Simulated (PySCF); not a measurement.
# From one method to the next for TeO (triplet)

What do other methods print for TeO (triplet)?

Method: method and basis as typed in the scripts; program: PySCF 2.14.0.

7 further runs of the same task are left out: 2 for a known fault of the program, 5 that didn't finish.

## 1. Starting geometry

TeO (triplet): 2 atoms, charge 0, spin multiplicity 3.

Bond lengths: Te1–O2 1.920 Å.

## 2. The base run

input.py

```python
from pyscf import gto, dft

mol = gto.M(
    atom='Te 0 0 0; O 0 0 1.92',
    basis='lanl2dz',
    ecp={'Te': 'lanl2dz'},
    charge=0,
    spin=2,
    verbose=4,
)
mf = dft.UKS(mol, xc='lc_wpbe')
mf.kernel()
mf.mulliken_pop()
mf.dip_moment()
print('orbital energies (hartree):', [e[max(0, n-3):n+3].round(4) for e, n in zip(mf.mo_energy, mol.nelec)])
```

On the command line:

```bash
$ OMP_NUM_THREADS=1 python input.py
```

The log of the run:

```text
PySCF version 2.14.0

[INPUT] verbose = 4
[INPUT] num. atoms = 2
[INPUT] num. electrons = 14
[INPUT] charge = 0
[INPUT] spin (= nelec alpha-beta = 2S) = 2
[INPUT] symmetry False subgroup None
[INPUT] Mole.unit = angstrom
[INPUT] Symbol           X                Y                Z      unit          X                Y                Z       unit  Magmom
[INPUT]  1 Te     0.000000000000   0.000000000000   0.000000000000 AA    0.000000000000   0.000000000000   0.000000000000 Bohr   0.0
[INPUT]  2 O      0.000000000000   0.000000000000   1.920000000000 AA    0.000000000000   0.000000000000   3.628274159165 Bohr   0.0

nuclear repulsion = 13.229430273
number of shells = 9
number of NR pGTOs = 37
number of NR cGTOs = 17
basis = lanl2dz
ecp = {'Te': 'lanl2dz'}

******** <class 'pyscf.dft.uks.UKS'> ********
method = UKS
initial guess = minao
damping factor = 0
level_shift factor = 0
DIIS = <class 'pyscf.scf.diis.CDIIS'>
diis_start_cycle = 1
diis_space = 8
diis_damp = 0
SCF conv_tol = 1e-09
SCF conv_tol_grad = None
SCF max_cycles = 50
direct_scf = True
direct_scf_tol = 1e-13
number electrons alpha = 8  beta = 6
XC library pyscf.dft.libxc version 7.0.0
    S. Lehtola, C. Steigemann, M. J.T. Oliveira, and M. A.L. Marques.,  SoftwareX 7, 1–5 (2018)
XC functionals = lc_wpbe
    O. A. Vydrov and G. E. Scuseria.,  J. Chem. Phys. 125, 234109 (2006)
radial grids:
    Treutler-Ahlrichs [JCP 102, 346 (1995); DOI:10.1063/1.469408] (M4) radial grids

becke partition: Becke, JCP 88, 2547 (1988); DOI:10.1063/1.454033
pruning grids: <function nwchem_prune>
grids dens level: 3
symmetrized grids: False
atomic radii adjust function: <function treutler_atomic_radii_adjust>
small_rho_cutoff = 0
Set gradient conv threshold to 3.16228e-05
tot grids = 36040
init E= -79.0532970597562
[... the frontier-level lines of each cycle are left out ...]

cycle= 1 E= -82.7391021533508  delta_E= -3.69  |g|= 0.816  |ddm|= 2.27
cycle= 2 E= -81.6079681866462  delta_E= 1.13  |g|= 1.58  |ddm|=  1.9
cycle= 3 E= -83.1564648814558  delta_E= -1.55  |g|= 0.0453  |ddm|= 1.37
cycle= 4 E= -83.1584022039674  delta_E= -0.00194  |g|= 0.0633  |ddm|= 0.101
cycle= 5 E= -83.1599618325641  delta_E= -0.00156  |g|= 0.0406  |ddm|= 0.0384
cycle= 6 E= -83.1611390556358  delta_E= -0.00118  |g|= 0.00854  |ddm|= 0.0569
cycle= 7 E= -83.1612732572169  delta_E= -0.000134  |g|= 0.00194  |ddm|= 0.0243
cycle= 8 E= -83.161294447093  delta_E= -2.12e-05  |g|= 0.000413  |ddm|= 0.0139
cycle= 9 E= -83.1612950837746  delta_E= -6.37e-07  |g|= 0.000356  |ddm|= 0.00233
cycle= 10 E= -83.161295390945  delta_E= -3.07e-07  |g|= 3.94e-05  |ddm|= 0.00159
cycle= 11 E= -83.1612953948379  delta_E= -3.89e-09  |g|= 4.91e-06  |ddm|= 0.000196
cycle= 12 E= -83.1612953948536  delta_E= -1.57e-11  |g|= 1.27e-06  |ddm|= 8e-06
Extra cycle  E= -83.1612953948521  delta_E= 1.51e-12  |g|= 2.33e-06  |ddm|= 2.46e-06
converged SCF energy = -83.1612953948521  <S^2> = 2.0066335  2S+1 = 3.0044191
 ** Mulliken pop       alpha | beta **
pop of  0 Te 5s        0.36263 | 0.35685
pop of  0 Te 6s        0.61665 | 0.59916
pop of  0 Te 5px       0.58379 | 0.21937
pop of  0 Te 5py       0.58379 | 0.21937
pop of  0 Te 5pz       0.27383 | 0.29626
pop of  0 Te 6px       0.42187 | 0.18011
pop of  0 Te 6py       0.42187 | 0.18011
pop of  0 Te 6pz       0.04938 | 0.06362
pop of  1 O 1s        0.99953 | 0.99958
pop of  1 O 2s        0.48820 | 0.47063
pop of  1 O 3s        0.50365 | 0.51696
pop of  1 O 2px       0.72687 | 0.37914
pop of  1 O 2py       0.72687 | 0.37914
pop of  1 O 2pz       0.50824 | 0.48433
pop of  1 O 3px       0.26748 | 0.22138
pop of  1 O 3py       0.26748 | 0.22138
pop of  1 O 3pz       0.19789 | 0.21260
In total             8.00000 | 6.00000
 ** Mulliken atomic charges   ( Nelec_alpha | Nelec_beta ) **
charge of  0Te =      0.57136  (     3.31379      2.11486 )
charge of  1O =     -0.57136  (     4.68621      3.88514 )
Dipole moment(X, Y, Z, Debye): -0.00000, -0.00000, -3.68985
orbital energies (hartree): [array([-0.4847, -0.3672, -0.3672,  0.0187,  0.3994,  0.3994]), array([-0.459 , -0.4019, -0.4019, -0.0608, -0.0608,  0.0417])]
```

Run time: 3.7 s. Hardware: 1 thread of Intel Xeon Platinum 8488C, shared host; peak memory 0.14 GiB.

In short: E(SCF) = -83.161295 Eh, 12 cycles, ⟨S²⟩ = 2.007, μ = 3.69 D.

The bond length is a typed value, not an optimised one. The triplet is typed in the script; nothing here shows that it is the ground state.

## 3. B3lyp5

Variant 1 changes functional: lc_wpbe → b3lyp5.

Edit input.py of step 2 so:

```diff
@@ -10,3 +10,3 @@
 )
-mf = dft.UKS(mol, xc='lc_wpbe')
+mf = dft.UKS(mol, xc='b3lyp5')
 mf.kernel()
```

On the command line:

```bash
$ OMP_NUM_THREADS=1 python input.py
```

The log of the run:

```text
[... 37 set-up lines left out, the same as in an earlier log ...]
XC functionals = b3lyp5
    P. A. M. Dirac.,  Math. Proc. Cambridge Philos. Soc. 26, 376 (1930)
    F. Bloch.,  Z. Phys. 57, 545 (1929)
    A. D. Becke.,  Phys. Rev. A 38, 3098 (1988)
    C. Lee, W. Yang, and R. G. Parr.,  Phys. Rev. B 37, 785 (1988)
    B. Miehlich, A. Savin, H. Stoll, and H. Preuss.,  Chem. Phys. Lett. 157, 200 (1989)
    S. H. Vosko, L. Wilk, and M. Nusair.,  Can. J. Phys. 58, 1200 (1980)
[... 11 set-up lines left out, the same as in an earlier log ...]
init E= -79.2710681247105
[... the frontier-level lines of each cycle are left out ...]

cycle= 1 E= -82.5604469641226  delta_E= -3.29  |g|= 0.913  |ddm|= 2.39

cycle= 2 E= -79.0833994068832  delta_E= 3.48  |g|= 2.11  |ddm|= 4.26
cycle= 3 E= -83.1478952496292  delta_E= -4.06  |g|= 0.191  |ddm|=  3.9
cycle= 4 E= -83.1229556772003  delta_E= 0.0249  |g|= 0.282  |ddm|= 0.187
cycle= 5 E= -83.1121046426703  delta_E= 0.0109  |g|= 0.316  |ddm|= 0.0266
cycle= 6 E= -83.1636541300544  delta_E= -0.0515  |g|= 0.0479  |ddm|=  0.2
cycle= 7 E= -83.164903959912  delta_E= -0.00125  |g|= 0.00156  |ddm|= 0.037
cycle= 8 E= -83.1649045125624  delta_E= -5.53e-07  |g|= 0.0016  |ddm|= 0.00186
cycle= 9 E= -83.1649058409951  delta_E= -1.33e-06  |g|= 7.35e-05  |ddm|= 0.00129
cycle= 10 E= -83.1649058504431  delta_E= -9.45e-09  |g|= 1.8e-05  |ddm|= 0.000182
cycle= 11 E= -83.1649058523159  delta_E= -1.87e-09  |g|= 2.12e-05  |ddm|= 0.000121
cycle= 12 E= -83.1649058528101  delta_E= -4.94e-10  |g|= 2.36e-06  |ddm|= 4.53e-05
Extra cycle  E= -83.1649058528312  delta_E= -2.1e-11  |g|= 5.32e-06  |ddm|= 1.13e-05
converged SCF energy = -83.1649058528312  <S^2> = 2.0066685  2S+1 = 3.0044424
 ** Mulliken pop       alpha | beta **
pop of  0 Te 5s        0.36488 | 0.36009
pop of  0 Te 6s        0.61537 | 0.60335
pop of  0 Te 5px       0.57102 | 0.22856
pop of  0 Te 5py       0.57102 | 0.22855
pop of  0 Te 5pz       0.26599 | 0.28780
pop of  0 Te 6px       0.43433 | 0.19650
pop of  0 Te 6py       0.43433 | 0.19649
pop of  0 Te 6pz       0.04680 | 0.06073
pop of  1 O 1s        0.99962 | 0.99968
pop of  1 O 2s        0.50276 | 0.47820
pop of  1 O 3s        0.49420 | 0.51632
pop of  1 O 2px       0.73200 | 0.36312
pop of  1 O 2py       0.73200 | 0.36314
pop of  1 O 2pz       0.51496 | 0.48468
pop of  1 O 3px       0.26265 | 0.21182
pop of  1 O 3py       0.26265 | 0.21183
pop of  1 O 3pz       0.19542 | 0.20917
In total             8.00000 | 6.00000
 ** Mulliken atomic charges   ( Nelec_alpha | Nelec_beta ) **
charge of  0Te =      0.53421  (     3.30374      2.16205 )
charge of  1O =     -0.53421  (     4.69626      3.83795 )
Dipole moment(X, Y, Z, Debye): -0.00000,  0.00000, -3.34042
orbital energies (hartree): [array([-0.3805, -0.256 , -0.256 , -0.0675,  0.3043,  0.3043]), array([-0.3534, -0.3025, -0.3025, -0.1432, -0.1432, -0.0462])]
```

Wall time 2.8 s (1 thread of Intel Xeon Platinum 8488C, shared host).

Result: E(SCF) = -83.164906 Eh, 12 cycles, ⟨S²⟩ = 2.007, μ = 3.34 D.

## 4. MP2 (UHF)

Variant 2 changes step after the SCF: analyze → mp2; SCF type: UKS → UHF; functional: lc_wpbe → none (Hartree–Fock); frozen orbitals: none → 1.

Edit input.py of step 2 so:

```diff
@@ -1,2 +1,2 @@
-from pyscf import gto, dft
+from pyscf import gto, scf, mp
 
@@ -10,5 +10,5 @@
 )
-mf = dft.UKS(mol, xc='lc_wpbe')
+mf = scf.UHF(mol)
 mf.kernel()
-mf.mulliken_pop()
+mp.MP2(mf, frozen=1).kernel()
 mf.dip_moment()
```

On the command line:

```bash
$ OMP_NUM_THREADS=1 python input.py
```

The log of the run:

```text
[... 20 set-up lines left out, the same as in an earlier log ...]
******** <class 'pyscf.scf.uhf.UHF'> ********
method = UHF
[... 14 set-up lines left out, the same as in an earlier log ...]
init E= -78.3474593774045
[... the frontier-level lines of each cycle are left out ...]

cycle= 1 E= -82.3464684712182  delta_E=   -4  |g|= 0.65  |ddm|= 2.29
cycle= 2 E= -82.0716239206216  delta_E= 0.275  |g|= 1.05  |ddm|= 1.34
cycle= 3 E= -82.6241948554183  delta_E= -0.553  |g|= 0.0585  |ddm|= 0.785
cycle= 4 E= -82.6277262036235  delta_E= -0.00353  |g|= 0.042  |ddm|= 0.0883
cycle= 5 E= -82.6295421465217  delta_E= -0.00182  |g|= 0.0167  |ddm|= 0.0656
cycle= 6 E= -82.630333361348  delta_E= -0.000791  |g|= 0.0128  |ddm|= 0.0419
cycle= 7 E= -82.6311339200305  delta_E= -0.000801  |g|= 0.0134  |ddm|= 0.0436
cycle= 8 E= -82.632199357162  delta_E= -0.00107  |g|= 0.0131  |ddm|= 0.0592
cycle= 9 E= -82.6356852969588  delta_E= -0.00349  |g|= 0.0135  |ddm|= 0.294
cycle= 10 E= -82.6350026885257  delta_E= 0.000683  |g|= 0.00679  |ddm|= 0.11
cycle= 11 E= -82.6346640575007  delta_E= 0.000339  |g|= 0.0149  |ddm|= 0.266
cycle= 12 E= -82.6358058531056  delta_E= -0.00114  |g|= 0.00513  |ddm|= 0.113
cycle= 13 E= -82.635763102687  delta_E= 4.28e-05  |g|= 0.00367  |ddm|= 0.0248
cycle= 14 E= -82.635851123507  delta_E= -8.8e-05  |g|= 0.000303  |ddm|= 0.0412
cycle= 15 E= -82.6358519921222  delta_E= -8.69e-07  |g|= 0.000121  |ddm|= 0.00445
cycle= 16 E= -82.635852011326  delta_E= -1.92e-08  |g|= 2.19e-05  |ddm|= 0.00028
cycle= 17 E= -82.6358520143089  delta_E= -2.98e-09  |g|= 1.12e-05  |ddm|= 0.000127
cycle= 18 E= -82.6358520154113  delta_E= -1.1e-09  |g|= 6.54e-07  |ddm|= 0.000144
cycle= 19 E= -82.6358520154125  delta_E= -1.21e-12  |g|= 3.44e-07  |ddm|= 3.87e-06
Extra cycle  E= -82.6358520154128  delta_E= -3.27e-13  |g|= 3.72e-07  |ddm|= 6.82e-07
converged SCF energy = -82.6358520154128  <S^2> = 2.058766  2S+1 = 3.0389248

******** <class 'pyscf.mp.ump2.UMP2'> ********
nocc = (np.int64(7), np.int64(5)), nmo = (16, 16)
frozen orbitals 1
E(UMP2) = -82.8033741398068  E_corr = -0.167522124394032
E(SCS-UMP2) = -82.7834172995293  E_corr = -0.147565284116469
E_corr(same-spin) = -0.0616860751804254
E_corr(oppo-spin) = -0.105836049213606
Dipole moment(X, Y, Z, Debye): -0.00000,  0.00000, -3.00963
orbital energies (hartree): [array([-0.5797, -0.3716, -0.3716,  0.0448,  0.4422,  0.4422]), array([-0.4929, -0.3651, -0.3651, -0.0006, -0.0006,  0.0824])]
```

Wall time 1.1 s (1 thread of Intel Xeon Platinum 8488C, shared host).

Result: E(SCF) = -82.635852 Eh, E(MP2) − E(SCF) = -0.16752 Eh, ⟨S²⟩ = 2.059, μ = 3.01 D (of the SCF density).

## 5. M06

Variant 3 changes functional: lc_wpbe → m06.

Edit input.py of step 2 so:

```diff
@@ -10,3 +10,3 @@
 )
-mf = dft.UKS(mol, xc='lc_wpbe')
+mf = dft.UKS(mol, xc='m06')
 mf.kernel()
```

On the command line:

```bash
$ OMP_NUM_THREADS=1 python input.py
```

The log of the run:

```text
[... 37 set-up lines left out, the same as in an earlier log ...]
XC functionals = m06
    Y. Zhao and D. G. Truhlar.,  Theor. Chem. Acc. 120, 215 (2008)
    Y. Zhao and D. G. Truhlar.,  Theor. Chem. Acc. 120, 215 (2008)
[... 11 set-up lines left out, the same as in an earlier log ...]
init E= -79.256597441414
[... the frontier-level lines of each cycle are left out ...]

cycle= 1 E= -82.5189297583761  delta_E= -3.26  |g|= 0.916  |ddm|= 2.43

cycle= 2 E= -79.5334369269804  delta_E= 2.99  |g|= 1.96  |ddm|= 4.06
cycle= 3 E= -83.120498482285  delta_E= -3.59  |g|= 0.145  |ddm|= 3.72
cycle= 4 E= -83.1171571828755  delta_E= 0.00334  |g|= 0.226  |ddm|= 0.359
cycle= 5 E= -83.1345667347848  delta_E= -0.0174  |g|= 0.14  |ddm|= 0.0746
cycle= 6 E= -83.1433324374891  delta_E= -0.00877  |g|= 0.0529  |ddm|= 0.0718
cycle= 7 E= -83.1448473263932  delta_E= -0.00151  |g|= 0.00749  |ddm|= 0.0387
cycle= 8 E= -83.1448793362504  delta_E= -3.2e-05  |g|= 0.000986  |ddm|= 0.00847
cycle= 9 E= -83.1448799762793  delta_E= -6.4e-07  |g|= 0.000344  |ddm|= 0.00125
cycle= 10 E= -83.1448800447362  delta_E= -6.85e-08  |g|= 1.37e-05  |ddm|= 0.000317
cycle= 11 E= -83.1448800449606  delta_E= -2.24e-10  |g|= 1.73e-06  |ddm|= 3.24e-05
Extra cycle  E= -83.1448800449405  delta_E= 2.02e-11  |g|= 6.91e-06  |ddm|= 6.6e-06
converged SCF energy = -83.1448800449405  <S^2> = 2.0134345  2S+1 = 3.008943
 ** Mulliken pop       alpha | beta **
pop of  0 Te 5s        0.36591 | 0.35997
pop of  0 Te 6s        0.61502 | 0.60110
pop of  0 Te 5px       0.57230 | 0.22160
pop of  0 Te 5py       0.57230 | 0.22161
pop of  0 Te 5pz       0.24800 | 0.31006
pop of  0 Te 6px       0.43292 | 0.20028
pop of  0 Te 6py       0.43292 | 0.20028
pop of  0 Te 6pz       0.03744 | 0.05996
pop of  1 O 1s        0.99956 | 0.99960
pop of  1 O 2s        0.50227 | 0.47928
pop of  1 O 3s        0.49544 | 0.51925
pop of  1 O 2px       0.72998 | 0.36560
pop of  1 O 2py       0.72998 | 0.36560
pop of  1 O 2pz       0.54047 | 0.46311
pop of  1 O 3px       0.26481 | 0.21252
pop of  1 O 3py       0.26481 | 0.21252
pop of  1 O 3pz       0.19589 | 0.20767
In total             8.00000 | 6.00000
 ** Mulliken atomic charges   ( Nelec_alpha | Nelec_beta ) **
charge of  0Te =      0.54835  (     3.27680      2.17485 )
charge of  1O =     -0.54835  (     4.72320      3.82515 )
Dipole moment(X, Y, Z, Debye): -0.00000,  0.00000, -3.42019
orbital energies (hartree): [array([-0.3925, -0.2599, -0.2599, -0.0599,  0.3045,  0.3045]), array([-0.3639, -0.3141, -0.3141, -0.1423, -0.1423, -0.0376])]
```

Run time: 3.8 s. Hardware: 1 thread of Intel Xeon Platinum 8488C, shared host.

Result: E(SCF) = -83.144880 Eh, 11 cycles, ⟨S²⟩ = 2.013, μ = 3.42 D.

## 6. Pbesol

Variant 4 changes functional: lc_wpbe → pbesol.

Edit input.py of step 2 so:

```diff
@@ -10,3 +10,3 @@
 )
-mf = dft.UKS(mol, xc='lc_wpbe')
+mf = dft.UKS(mol, xc='pbesol')
 mf.kernel()
```

On the command line:

```bash
$ OMP_NUM_THREADS=1 python input.py
```

The log of the run:

```text
[... 37 set-up lines left out, the same as in an earlier log ...]
XC functionals = pbesol
    J. P. Perdew, A. Ruzsinszky, G. I. Csonka, O. A. Vydrov, G. E. Scuseria, L. A. Constantin, X. Zhou, and K. Burke.,  Phys. Rev. Lett. 100, 136406 (2008)
    J. P. Perdew, A. Ruzsinszky, G. I. Csonka, O. A. Vydrov, G. E. Scuseria, L. A. Constantin, X. Zhou, and K. Burke.,  Phys. Rev. Lett. 100, 136406 (2008)
[... 11 set-up lines left out, the same as in an earlier log ...]
init E= -79.0718416273299
[... the frontier-level lines of each cycle are left out ...]

cycle= 1 E= -82.1969471342381  delta_E= -3.13  |g|= 0.969  |ddm|=  2.4

cycle= 2 E= -76.4748927942711  delta_E= 5.72  |g|= 2.05  |ddm|= 5.87
cycle= 3 E= -82.6940916809849  delta_E= -6.22  |g|= 0.535  |ddm|= 5.76
cycle= 4 E= -82.8716610401202  delta_E= -0.178  |g|= 0.121  |ddm|= 0.449
cycle= 5 E= -82.8713478412964  delta_E= 0.000313  |g|= 0.139  |ddm|= 0.154
cycle= 6 E= -82.8775033371002  delta_E= -0.00616  |g|= 0.0907  |ddm|= 0.0625
cycle= 7 E= -82.8799914129124  delta_E= -0.00249  |g|= 0.0615  |ddm|= 0.0256
cycle= 8 E= -82.8817599748978  delta_E= -0.00177  |g|= 0.0198  |ddm|= 0.0291
cycle= 9 E= -82.8819892828083  delta_E= -0.000229  |g|= 0.000868  |ddm|= 0.0172
cycle= 10 E= -82.8819897176459  delta_E= -4.35e-07  |g|= 0.000945  |ddm|= 0.0022
cycle= 11 E= -82.881990228024  delta_E= -5.1e-07  |g|= 9.84e-06  |ddm|= 0.000762
cycle= 12 E= -82.8819902283156  delta_E= -2.92e-10  |g|= 8.8e-06  |ddm|= 5.06e-05
Extra cycle  E= -82.8819902266266  delta_E= 1.69e-09  |g|= 5.76e-05  |ddm|= 4.66e-05
converged SCF energy = -82.8819902266266  <S^2> = 2.0026933  2S+1 = 3.001795
 ** Mulliken pop       alpha | beta **
pop of  0 Te 5s        0.36497 | 0.36233
pop of  0 Te 6s        0.61446 | 0.60630
pop of  0 Te 5px       0.55842 | 0.23092
pop of  0 Te 5py       0.55842 | 0.23092
pop of  0 Te 5pz       0.27847 | 0.29514
pop of  0 Te 6px       0.44621 | 0.18942
pop of  0 Te 6py       0.44621 | 0.18942
pop of  0 Te 6pz       0.05442 | 0.06318
pop of  1 O 1s        0.99942 | 0.99948
pop of  1 O 2s        0.49560 | 0.47666
pop of  1 O 3s        0.50332 | 0.52166
pop of  1 O 2px       0.72282 | 0.37479
pop of  1 O 2py       0.72282 | 0.37479
pop of  1 O 2pz       0.50184 | 0.47638
pop of  1 O 3px       0.27255 | 0.20487
pop of  1 O 3py       0.27255 | 0.20487
pop of  1 O 3pz       0.18750 | 0.19887
In total             8.00000 | 6.00000
 ** Mulliken atomic charges   ( Nelec_alpha | Nelec_beta ) **
charge of  0Te =      0.51079  (     3.32158      2.16763 )
charge of  1O =     -0.51079  (     4.67842      3.83237 )
Dipole moment(X, Y, Z, Debye):  0.00000,  0.00000, -3.15353
orbital energies (hartree): [array([-0.3248, -0.2168, -0.2168, -0.0951,  0.2811,  0.2811]), array([-0.3174, -0.2786, -0.2786, -0.1688, -0.1688, -0.0734])]
```

It took 2.6 s on 1 thread of Intel Xeon Platinum 8488C, shared host.

Result: E(SCF) = -82.881990 Eh, 12 cycles, ⟨S²⟩ = 2.003, μ = 3.15 D.

## 7. Comparison

| run | E(SCF) (hartree) | from base (eV) | cycles | gap, α spin (eV) | SCF dipole (D) | after the SCF |
| --- | --- | --- | --- | --- | --- | --- |
| base | -83.161295 | 0 | 12 | 10.50 | 3.69 | n/a |
| b3lyp5 | -83.164906 | not comparable | 12 | 5.13 | 3.34 | n/a |
| MP2 (UHF) | -82.635852 | not comparable | 19 | 11.33 | 3.01 | MP2 correlation -4.559 eV, core frozen |
| m06 | -83.144880 | not comparable | 11 | 5.44 | 3.42 | n/a |
| pbesol | -82.881990 | not comparable | 12 | 3.31 | 3.15 | n/a |

Wall time on 1 thread of Intel Xeon Platinum 8488C, shared host, start-up included: base 3.7 s; b3lyp5 2.8 s; MP2 (UHF) 1.1 s; m06 3.8 s; pbesol 2.6 s.

What this shows: The α-spin gap between the frontier levels is 3.3 eV with pbesol (0 % exact exchange) and 5.4 eV with m06 (27 %): exact exchange opens it. Total energies of different functionals can't be compared with each other; differences within one functional can.
